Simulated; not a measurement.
**Sn: pulling the crystal apart**

This session takes Sn and sets out to open the crystal across a (0 1 1) plane.

Computed with an electronic-structure code (DFT r2SCAN, scalar-relativistic, plane waves, PAW, unless a step's input says otherwise).

### 1 The starting structure

Symmetry: Immm, No. 71, orthorhombic system. Conventional cell: a = 3.453 Å, b = 3.551 Å, c = 4.677 Å, α = 90.00°, β = 90.00°, γ = 90.00°. Around Sn (site symmetry mmm) lie 12 Sn at 3.41 to 3.55 Å.

Coordinates:

```xyz
4
Lattice="-1.7265 1.7755 -2.3383 -1.7265 -1.7755 2.3383 0.0000 10.6533 4.6767" Properties=species:S:1:pos:R:3 pbc="T T T"
Sn    0.0000    0.0000    0.0000
Sn   -1.7265    1.7755    2.3383
Sn   -1.7265    5.3266    2.3383
Sn   -1.7265    8.8777    2.3383
```

It goes back to an entry of the Materials Project, which need not be the stable form.

No relaxation comes first: the listed cell is the starting point.

### 2 Zero of the scan

Contents of input.yaml:

```yaml
crystal:
  lattice:
    - [-1.726539, 1.775547, -2.338342]
    - [-1.726539, -1.775547, 2.338342]
    - [0.0, 10.653282, 4.676684]
  atoms:
    - { symbol: Sn, position: [0.0, 0.0, 0.0] }
    - { symbol: Sn, position: [0.25, 0.75, 0.25] }
    - { symbol: Sn, position: [0.5, 0.5, 0.5] }
    - { symbol: Sn, position: [0.75, 0.25, 0.75] }
basis:
  ecutwfc: 500
kpoints:
  mp_grid: { grid: [16, 16, 4] }
hamiltonian:
  xc: r2scan
scf:
  occupations: { method: gaussian, width: 0.15 }
output:
  forces: true
  stress: true
  eigenvalues: true
  write_density: true
  write_potential: true
  elf: true
  volumetric_format: npy
```

Started as:

```bash
> dft run input.yaml --threads 2 --pin off --max-ram 5120MiB --backend cpu --events-out ev --progress --plain --runs-dir out
```

What it wrote (excerpt; [...] marks lines left out):

```text
Warning: RAYON_NUM_THREADS=2 ignored (pool sized by the plan → 2); use --threads N
[...]
Pseudopotentials: kind: paw
Pseudopotential: Sn, paw, valence charge 14, recommended cutoff 500 eV (meta_gga), Sn.paw
Functional definition: r2SCAN
[...]
Crystal: 4 atoms, lattice volume = 114.693 Å³
Basis set: ecut = 500 eV, 2913 PW (Γ), exchange–correlation on 100×100×360 points (64 copies of the dense FFT grid, shifted against one another)
Bands: 34, of which v1, the nominal top of the filled ones, is band 28 counted from 1 (27 counted from 0)
Symmetry: 16 space group operations
Space group: Immm (ITA 71), of the structure as read, at distance tolerance 4.9e-5 Å
k-points: 282 of 1024
[...]
SCF iter   1: F=—  HF=-24153.535568 eV  |F-HF|=—  |Δ(HF+E_count)|=         —  Δρ=4.64e-3  dr2=1.23e-2  dr2_τ=4.65e-4  ethr=1.77e-3  ⟨swp⟩=6.9  Hψ=40743  notcnv=0
[...]
SCF iter   6: F=-24153.554761 eV  HF=-24153.554761 eV  |F-HF|=4.89e-8  |Δ(HF+E_count)|=   3.30e-6  Δρ=7.24e-6  dr2=7.23e-8  dr2_τ=6.73e-10  ethr=1.79e-10  ⟨swp⟩=11.2  Hψ=76054  notcnv=0
[...]
SCF converged after 6 iterations
Free energy (F): -24153.554761 eV
[...]
E sigma→0 (E₀):  -24153.541689 eV
Entropy (-TS):   -0.026143 eV (-6.536 meV/atom)
Fermi energy:    10.108541 eV
[...]
--- Forces (eV/Å), atoms counted from 1 ---
  atom   1  Sn     0.00000000     0.00000000     0.00000000
  atom   2  Sn    -0.00000000     0.00000000    -0.00000000
  atom   3  Sn     0.00000000     0.00000000     0.00000000
  atom   4  Sn     0.00000000     0.00000000     0.00000000
[...]
--- Stress (GPa, compression-positive) ---
       -1.887645       0.000000      -0.000000
        0.000000      -2.506234      -0.158348
       -0.000000      -0.158348      -2.222833
  P = ⅓ Tr σ = -2.2056 GPa (-22.056 kbar)
--- Band table (eV; the first three rows and the last of 282) ---
[...]
```

It took 76 s on 2 threads of Arm Neoverse V2, shared host; peak memory 1.2 GiB.

Density in a lattice plane of the grid's cell (edges 3.41 and 11.63 Å, at 0.000 of the third edge), which holds Sn.

Ten even steps from '0' (0.06 e/Å³) to '9' (16.58 e/Å³):
```
21000000
00000000
00000000
00000000
00000000
00000000
00000000
00000000
00000000
00000000
00000000
00000000
00000000
00000000
00000000
00000000
00000000
00000000
20000001
94000004
```
Columns run along the first of these edges and rows up along the second, over one cell in 8 and 20 even steps from the bottom left corner. Atoms in the plane (fractional): Sn at (0.00, 0.00).

ELF in the same plane.

Ten even steps from '0' (0.00) to '9' (0.37):
```
35897997
99996589
77899986
76999999
97998789
95698899
63369999
43236786
66667998
78998998
68997666
46876323
69999633
99988965
99878997
79999996
76899987
99856999
37997985
01899981
```
Columns run along the first of these edges and rows up along the second, over one cell in 8 and 20 even steps from the bottom left corner. Atoms in the plane (fractional): Sn at (0.00, 0.00).

Both are smooth fields of the valence electrons: close to the nuclei they are not physical.

The cell is repeated 4 times, 4 atoms in all. Reference values: F = -24153.5548 eV; pressure -2.21 GPa; largest force 0.000 eV/Å; gap on the mesh none (metal).

### 3 The scan: pulling the crystal apart

The cut lies on the cell's a–b face, a (0 1 1) plane of area 10.14 Å², between layers 2.83 Å apart (Sn below, Sn above); the cell is 11.3 Å thick. Vector c is lengthened by d along the normal with the atoms' Cartesian places fixed: one unrelaxed cut per cell.

### 4 d = 1.00 Å

Contents of input.yaml:

```yaml
crystal:
  lattice:
    - [-1.726539, 1.775547, -2.338342]
    - [-1.726539, -1.775547, 2.338342]
    - [0.0, 11.4497054844, 5.2814233104]
  atoms:
    - { symbol: Sn, position: [0.0328915479, -0.0328915479, 0.8039351566] }
    - { symbol: Sn, position: [0.2546987926, 0.7453012074, 0.1148478795] }
    - { symbol: Sn, position: [0.5140963777, 0.4859036223, 0.3445436385] }
    - { symbol: Sn, position: [0.7734939628, 0.2265060372, 0.5742393976] }
basis:
  ecutwfc: 500
kpoints:
  mp_grid: { grid: [16, 16, 4] }
hamiltonian:
  xc: r2scan
scf:
  occupations: { method: gaussian, width: 0.15 }
output:
  forces: true
  stress: true
  eigenvalues: true
```

Started as:

```bash
> dft run input.yaml --threads 2 --pin off --max-ram 5120MiB --backend cpu --events-out ev --progress --plain --runs-dir out
```

What it wrote (excerpt; [...] marks lines left out):

```text
Warning: RAYON_NUM_THREADS=2 ignored (pool sized by the plan → 2); use --threads N
[...]
[... 3 set-up lines as earlier in the session ...]
[...]
Crystal: 4 atoms, lattice volume = 124.831 Å³
Basis set: ecut = 500 eV, 3183 PW (Γ), exchange–correlation on 100×100×384 points (64 copies of the dense FFT grid, shifted against one another)
Bands: 34, of which v1, the nominal top of the filled ones, is band 28 counted from 1 (27 counted from 0)
Symmetry: 4 space group operations
Space group: C2/m (ITA 12), of the structure as read, at distance tolerance 5.0e-5 Å
k-points: 282 of 1024
[...]
SCF iter   1: F=—  HF=-24153.300305 eV  |F-HF|=—  |Δ(HF+E_count)|=         —  Δρ=4.62e-3  dr2=3.87e-2  dr2_τ=5.34e-4  ethr=1.77e-3  ⟨swp⟩=7.6  Hψ=42170  notcnv=0
[...]
SCF iter   9: F=-24153.312874 eV  HF=-24153.312874 eV  |F-HF|=7.64e-10  |Δ(HF+E_count)|=   7.25e-9  Δρ=1.03e-6  dr2=4.27e-9  dr2_τ=1.88e-11  ethr=1.79e-10  ⟨swp⟩=4.9  Hψ=29679  notcnv=0
[...]
SCF converged after 9 iterations
Free energy (F): -24153.312874 eV
[...]
E sigma→0 (E₀):  -24153.300271 eV
Entropy (-TS):   -0.025205 eV (-6.301 meV/atom)
Fermi energy:    8.917364 eV
[...]
--- Forces (eV/Å), atoms counted from 1 ---
  atom   1  Sn     0.00000000    -0.06674338    -0.04796214
  atom   2  Sn     0.00000000     0.06674338     0.04796214
  atom   3  Sn     0.00000000    -0.16360540    -0.12968893
  atom   4  Sn     0.00000000     0.16360540     0.12968893
[...]
--- Stress (GPa, compression-positive) ---
       -3.260308       0.000000       0.000000
        0.000000      -3.304230       0.211665
        0.000000       0.211665      -3.497903
  P = ⅓ Tr σ = -3.3541 GPa (-33.541 kbar)
--- Band table (eV; the first three rows and the last of 282) ---
[...]
```

Run time: 76 s. Hardware: 2 threads of Arm Neoverse V2, shared host; peak memory 1.3 GiB.

### 5 At d = 3.00 Å

Contents of input.yaml:

```yaml
crystal:
  lattice:
    - [-1.726539, 1.775547, -2.338342]
    - [-1.726539, -1.775547, 2.338342]
    - [0.0, 13.0425524532, 6.4909019311]
  atoms:
    - { symbol: Sn, position: [0.0848862387, -0.0848862387, 0.6915964317] }
    - { symbol: Sn, position: [0.2621266055, 0.7378733945, 0.0987994902] }
    - { symbol: Sn, position: [0.5363798166, 0.4636201834, 0.2963984707] }
    - { symbol: Sn, position: [0.8106330276, 0.1893669724, 0.4939974512] }
basis:
  ecutwfc: 500
kpoints:
  mp_grid: { grid: [16, 16, 4] }
hamiltonian:
  xc: r2scan
scf:
  occupations: { method: gaussian, width: 0.15 }
output:
  forces: true
  stress: true
  eigenvalues: true
```

Started as:

```bash
> dft run input.yaml --threads 2 --pin off --max-ram 5120MiB --backend cpu --events-out ev --progress --plain --runs-dir out
```

What it wrote (excerpt; [...] marks lines left out):

```text
[...]
SCF converged after 7 iterations
Free energy (F): -24153.132225 eV
[...]
E sigma→0 (E₀):  -24153.121054 eV
Entropy (-TS):   -0.022342 eV (-5.586 meV/atom)
Fermi energy:    7.078787 eV
[...]
--- Forces (eV/Å), atoms counted from 1 ---
  atom   1  Sn    -0.00000000    -0.23534577    -0.17561441
  atom   2  Sn     0.00000000     0.23534577     0.17561441
  atom   3  Sn    -0.00000000    -0.22209869    -0.18117689
  atom   4  Sn     0.00000000     0.22209869     0.18117689
[...]
--- Stress (GPa, compression-positive) ---
       -2.964070      -0.000000       0.000000
       -0.000000      -2.669515       0.492403
        0.000000       0.492403      -2.829859
  P = ⅓ Tr σ = -2.8211 GPa (-28.211 kbar)
--- Band table (eV; the first three rows and the last of 282) ---
[...]
```

It took 70 s on 2 threads of Arm Neoverse V2, shared host; peak memory 1.5 GiB.

### 6 d = 0.50 Å

Contents of input.yaml:

```yaml
crystal:
  lattice:
    - [-1.726539, 1.775547, -2.338342]
    - [-1.726539, -1.775547, 2.338342]
    - [0.0, 11.0514937422, 4.9790536552]
  atoms:
    - { symbol: Sn, position: [0.0171418797, -0.0171418797, 0.8379635857] }
    - { symbol: Sn, position: [0.25244884, 0.74755116, 0.1197090837] }
    - { symbol: Sn, position: [0.5073465199, 0.4926534801, 0.359127251] }
    - { symbol: Sn, position: [0.7622441998, 0.2377558002, 0.5985454184] }
basis:
  ecutwfc: 500
kpoints:
  mp_grid: { grid: [16, 16, 4] }
hamiltonian:
  xc: r2scan
scf:
  occupations: { method: gaussian, width: 0.15 }
output:
  forces: true
  stress: true
  eigenvalues: true
```

Started as:

```bash
> dft run input.yaml --threads 2 --pin off --max-ram 5120MiB --backend cpu --events-out ev --progress --plain --runs-dir out
```

What it wrote (excerpt; [...] marks lines left out):

```text
[...]
SCF converged after 7 iterations
Free energy (F): -24153.426639 eV
[...]
E sigma→0 (E₀):  -24153.412826 eV
Entropy (-TS):   -0.027626 eV (-6.906 meV/atom)
Fermi energy:    9.486068 eV
[...]
--- Forces (eV/Å), atoms counted from 1 ---
  atom   1  Sn     0.00000000     0.02483397     0.03319536
  atom   2  Sn     0.00000000    -0.02483397    -0.03319536
  atom   3  Sn     0.00000000    -0.08654894    -0.07320101
  atom   4  Sn     0.00000000     0.08654894     0.07320101
[...]
--- Stress (GPa, compression-positive) ---
       -2.985784       0.000000       0.000000
        0.000000      -3.170615      -0.095769
        0.000000      -0.095769      -3.348683
  P = ⅓ Tr σ = -3.1684 GPa (-31.684 kbar)
--- Band table (eV; the first three rows and the last of 282) ---
[...]
```

It took 63 s on 2 threads of Arm Neoverse V2, shared host; peak memory 1.3 GiB.

### 7 d = 2.00 Å

Contents of input.yaml:

```yaml
crystal:
  lattice:
    - [-1.726539, 1.775547, -2.338342]
    - [-1.726539, -1.775547, 2.338342]
    - [0.0, 12.2461289688, 5.8861626207]
  atoms:
    - { symbol: Sn, position: [0.0608417164, -0.0608417164, 0.7435465623] }
    - { symbol: Sn, position: [0.2586916738, 0.7413083262, 0.1062209375] }
    - { symbol: Sn, position: [0.5260750213, 0.4739249787, 0.3186628124] }
    - { symbol: Sn, position: [0.7934583689, 0.2065416311, 0.5311046873] }
basis:
  ecutwfc: 500
kpoints:
  mp_grid: { grid: [16, 16, 4] }
hamiltonian:
  xc: r2scan
scf:
  occupations: { method: gaussian, width: 0.15 }
output:
  forces: true
  stress: true
  eigenvalues: true
```

Started as:

```bash
> dft run input.yaml --threads 2 --pin off --max-ram 5120MiB --backend cpu --events-out ev --progress --plain --runs-dir out
```

What it wrote (excerpt; [...] marks lines left out):

```text
[...]
SCF converged after 7 iterations
Free energy (F): -24153.180904 eV
[...]
E sigma→0 (E₀):  -24153.169938 eV
Entropy (-TS):   -0.021932 eV (-5.483 meV/atom)
Fermi energy:    7.921287 eV
[...]
--- Forces (eV/Å), atoms counted from 1 ---
  atom   1  Sn     0.00000000    -0.18609697    -0.13963392
  atom   2  Sn    -0.00000000     0.18609697     0.13963392
  atom   3  Sn     0.00000000    -0.21107787    -0.17111232
  atom   4  Sn    -0.00000000     0.21107787     0.17111232
[...]
--- Stress (GPa, compression-positive) ---
       -3.151547       0.000000       0.000000
        0.000000      -3.033488       0.377083
        0.000000       0.377083      -3.139674
  P = ⅓ Tr σ = -3.1082 GPa (-31.082 kbar)
--- Band table (eV; the first three rows and the last of 282) ---
[...]
```

Wall time 76 s (2 threads of Arm Neoverse V2, shared host); peak memory 1.4 GiB.

### 8 At d = 6.00 Å

Contents of input.yaml:

```yaml
crystal:
  lattice:
    - [-1.726539, 1.775547, -2.338342]
    - [-1.726539, -1.775547, 2.338342]
    - [0.0, 15.4318229064, 8.3051198621]
  atoms:
    - { symbol: Sn, position: [0.1403537574, -0.1403537574, 0.5717543817] }
    - { symbol: Sn, position: [0.2700505368, 0.7299494632, 0.0816791974] }
    - { symbol: Sn, position: [0.5601516103, 0.4398483897, 0.2450375922] }
    - { symbol: Sn, position: [0.8502526839, 0.1497473161, 0.4083959869] }
basis:
  ecutwfc: 500
kpoints:
  mp_grid: { grid: [16, 16, 4] }
hamiltonian:
  xc: r2scan
scf:
  occupations: { method: gaussian, width: 0.15 }
output:
  forces: true
  stress: true
  eigenvalues: true
```

Started as:

```bash
> dft run input.yaml --threads 2 --pin off --max-ram 5120MiB --backend cpu --events-out ev --progress --plain --runs-dir out
```

What it wrote (excerpt; [...] marks lines left out):

```text
Warning: RAYON_NUM_THREADS=2 ignored (pool sized by the plan → 2); use --threads N
[...]
[... 3 set-up lines as earlier in the session ...]
[...]
Crystal: 4 atoms, lattice volume = 175.523 Å³
Basis set: ecut = 500 eV, 4471 PW (Γ), exchange–correlation on 100×100×512 points (64 copies of the dense FFT grid, shifted against one another)
Bands: 34, of which v1, the nominal top of the filled ones, is band 28 counted from 1 (27 counted from 0)
[... 1 set-up line as earlier in the session ...]
Space group: C2/m (ITA 12), of the structure as read, at distance tolerance 5.6e-5 Å
k-points: 282 of 1024
[...]
SCF iter   1: F=—  HF=-24153.099802 eV  |F-HF|=—  |Δ(HF+E_count)|=         —  Δρ=3.86e-3  dr2=3.53e-2  dr2_τ=6.99e-4  ethr=1.77e-3  ⟨swp⟩=7.1  Hψ=40933  notcnv=0
[...]
SCF iter   7: F=-24153.114367 eV  HF=-24153.114367 eV  |F-HF|=7.36e-9  |Δ(HF+E_count)|=   2.64e-7  Δρ=2.98e-6  dr2=2.32e-8  dr2_τ=4.43e-10  ethr=1.79e-10  ⟨swp⟩=10.3  Hψ=45946  notcnv=0
[...]
SCF converged after 7 iterations
Free energy (F): -24153.114367 eV
[...]
E sigma→0 (E₀):  -24153.103133 eV
Entropy (-TS):   -0.022467 eV (-5.617 meV/atom)
Fermi energy:    5.147186 eV
[...]
--- Forces (eV/Å), atoms counted from 1 ---
  atom   1  Sn     0.00000000    -0.25616085    -0.19125323
  atom   2  Sn     0.00000000     0.25616085     0.19125323
  atom   3  Sn     0.00000000    -0.22620975    -0.18464612
  atom   4  Sn     0.00000000     0.22620975     0.18464612
[...]
--- Stress (GPa, compression-positive) ---
       -2.461559      -0.000000       0.000000
       -0.000000      -2.125271       0.478533
        0.000000       0.478533      -2.295368
  P = ⅓ Tr σ = -2.2941 GPa (-22.941 kbar)
--- Band table (eV; the first three rows and the last of 282) ---
[...]
```

Wall time 80 s (2 threads of Arm Neoverse V2, shared host); peak memory 1.7 GiB.

### 9 At d = -0.30 Å

Contents of input.yaml:

```yaml
crystal:
  lattice:
    - [-1.726539, 1.775547, -2.338342]
    - [-1.726539, -1.775547, 2.338342]
    - [0.0, 10.4143549547, 4.4952622069]
  atoms:
    - { symbol: Sn, position: [-0.0110322746, 0.0110322746, 0.8988361195] }
    - { symbol: Sn, position: [0.2484239608, 0.7515760392, 0.1284051599] }
    - { symbol: Sn, position: [0.4952718823, 0.5047281177, 0.3852154798] }
    - { symbol: Sn, position: [0.7421198039, 0.2578801961, 0.6420257996] }
basis:
  ecutwfc: 500
kpoints:
  mp_grid: { grid: [16, 16, 4] }
hamiltonian:
  xc: r2scan
scf:
  occupations: { method: gaussian, width: 0.15 }
output:
  forces: true
  stress: true
  eigenvalues: true
```

Started as:

```bash
> dft run input.yaml --threads 2 --pin off --max-ram 5120MiB --backend cpu --events-out ev --progress --plain --runs-dir out
```

What it wrote (excerpt; [...] marks lines left out):

```text
[...]
SCF converged after 7 iterations
Free energy (F): -24153.546157 eV
[...]
E sigma→0 (E₀):  -24153.533976 eV
Entropy (-TS):   -0.024363 eV (-6.091 meV/atom)
Fermi energy:    10.496033 eV
[...]
--- Forces (eV/Å), atoms counted from 1 ---
  atom   1  Sn     0.00000000    -0.28087793    -0.27492176
  atom   2  Sn     0.00000000     0.28087793     0.27492176
  atom   3  Sn     0.00000000     0.02879944     0.02982128
  atom   4  Sn     0.00000000    -0.02879944    -0.02982128
[...]
--- Stress (GPa, compression-positive) ---
       -0.601425       0.000000       0.000000
        0.000000      -0.854466       0.497434
        0.000000       0.497435      -0.661290
  P = ⅓ Tr σ = -0.7057 GPa (-7.057 kbar)
--- Band table (eV; the first three rows and the last of 282) ---
[...]
```

Run time: 61 s. Hardware: 2 threads of Arm Neoverse V2, shared host; peak memory 1.2 GiB.

### 10 At d = 0.25 Å

Contents of input.yaml:

```yaml
crystal:
  lattice:
    - [-1.726539, 1.775547, -2.338342]
    - [-1.726539, -1.775547, 2.338342]
    - [0.0, 10.8523878711, 4.8278688276]
  atoms:
    - { symbol: Sn, position: [0.0087562543, -0.0087562543, 0.8560814061] }
    - { symbol: Sn, position: [0.2512508935, 0.7487491065, 0.1222973437] }
    - { symbol: Sn, position: [0.5037526804, 0.4962473196, 0.3668920312] }
    - { symbol: Sn, position: [0.7562544673, 0.2437455327, 0.6114867186] }
basis:
  ecutwfc: 500
kpoints:
  mp_grid: { grid: [16, 16, 4] }
hamiltonian:
  xc: r2scan
scf:
  occupations: { method: gaussian, width: 0.15 }
output:
  forces: true
  stress: true
  eigenvalues: true
  write_density: true
  write_potential: true
  elf: true
  volumetric_format: npy
```

Started as:

```bash
> dft run input.yaml --threads 2 --pin off --max-ram 5120MiB --backend cpu --events-out ev --progress --plain --runs-dir out
```

What it wrote (excerpt; [...] marks lines left out):

```text
Warning: RAYON_NUM_THREADS=2 ignored (pool sized by the plan → 2); use --threads N
[...]
[... 3 set-up lines as earlier in the session ...]
[...]
Crystal: 4 atoms, lattice volume = 117.228 Å³
Basis set: ecut = 500 eV, 2989 PW (Γ), exchange–correlation on 100×100×360 points (64 copies of the dense FFT grid, shifted against one another)
Bands: 34, of which v1, the nominal top of the filled ones, is band 28 counted from 1 (27 counted from 0)
[... 1 set-up line as earlier in the session ...]
Space group: C2/m (ITA 12), of the structure as read, at distance tolerance 4.9e-5 Å
k-points: 282 of 1024
[...]
SCF iter   1: F=—  HF=-24153.479710 eV  |F-HF|=—  |Δ(HF+E_count)|=         —  Δρ=4.62e-3  dr2=1.70e-2  dr2_τ=4.23e-4  ethr=1.77e-3  ⟨swp⟩=7.2  Hψ=41258  notcnv=0
[...]
SCF iter   7: F=-24153.496431 eV  HF=-24153.496431 eV  |F-HF|=6.74e-9  |Δ(HF+E_count)|=   1.17e-7  Δρ=5.01e-6  dr2=5.45e-8  dr2_τ=1.01e-9  ethr=1.79e-10  ⟨swp⟩=13.6  Hψ=74192  notcnv=0
[...]
SCF converged after 7 iterations
Free energy (F): -24153.496431 eV
[...]
E sigma→0 (E₀):  -24153.483024 eV
Entropy (-TS):   -0.026812 eV (-6.703 meV/atom)
Fermi energy:    9.789963 eV
[...]
--- Forces (eV/Å), atoms counted from 1 ---
  atom   1  Sn     0.00000000     0.05773009     0.06034898
  atom   2  Sn    -0.00000000    -0.05773009    -0.06034898
  atom   3  Sn     0.00000000    -0.03480797    -0.03131219
  atom   4  Sn    -0.00000000     0.03480797     0.03131219
[...]
--- Stress (GPa, compression-positive) ---
       -2.565492      -0.000000       0.000000
       -0.000000      -3.032246      -0.250251
        0.000000      -0.250251      -2.965164
  P = ⅓ Tr σ = -2.8543 GPa (-28.543 kbar)
--- Band table (eV; the first three rows and the last of 282) ---
[...]
```

Run time: 84 s. Hardware: 2 threads of Arm Neoverse V2, shared host; peak memory 1.3 GiB.

Axes a, b and c in the maps are those of this run's conventional cell (a, b, c = 5.872, 3.453, 11.878 Å).

Density in a lattice plane of the grid's cell (edges 5.87 and 11.88 Å, at 0.000 of the third edge), which holds Sn.

Values in e/Å³, 12 rows by 6 columns:
```
 2.07  0.33  0.07  0.09  0.08  0.20
11.15  0.33  0.10  0.12  0.09  0.73
 0.22  0.11  0.12  0.07  0.05  0.17
 0.11  0.90  1.73  0.12  0.08  0.10
 0.16  5.22  2.22  0.12  0.11  0.10
 0.08  0.21  0.13  0.12  0.11  0.05
 0.10  0.09  0.24  3.71  0.43  0.08
 0.11  0.09  0.61  7.89  0.30  0.10
 0.07  0.05  0.14  0.17  0.11  0.15
 0.14  0.09  0.11  0.11  1.36  2.85
 0.11  0.10  0.09  0.15  3.53  1.61
 0.09  0.08  0.04  0.07  0.15  0.10
```
Columns run along the first of these edges and rows up along the second, over one cell in 6 and 12 even steps from the bottom left corner. Atoms in the plane (fractional): Sn at (0.99, 0.86), Sn at (0.75, 0.12), Sn at (0.50, 0.37), Sn at (0.24, 0.61).

ELF in the same plane.

Ten even steps from ' ' (0.00) to '@' (0.40):
```
%%%%@@**::::--======##@@
::++%%%%==++****++%%%%**
  --%%%%**####****@@%%..
++%%@@**++**++====%%%%**
%%%%**##%%**--::::**%%%%
**##%%%%%%@@**::::==****
%%%%**..==%%%%==++******
@@%%    --%%%%****##**++
@@%%##**%%@@**++**++----
++@@@@@@%%**%%%%##--..::
==++**++%%%%%%%%%%##::::
****++%%%%++  --%%%%==++
##**++%%%%..  --%%%%****
++----%%%%####%%@@******
==..::++%%@@%%####%%%%##
##----==****++%%%%##%%%%
@@++**##****%%%%==  ::%%
%%**####**++@@%%..  ==%%
++++++==----%%%%%%%%%%@@
**##++--....==%%@@@@**==
```
Columns run along the first of these edges and rows up along the second, over one cell in 12 and 20 even steps from the bottom left corner. Atoms in the plane (fractional): Sn at (0.99, 0.86), Sn at (0.75, 0.12), Sn at (0.50, 0.37), Sn at (0.24, 0.61).

Both are smooth fields of the valence electrons: close to the nuclei they are not physical.

[end of part 1 of 2]
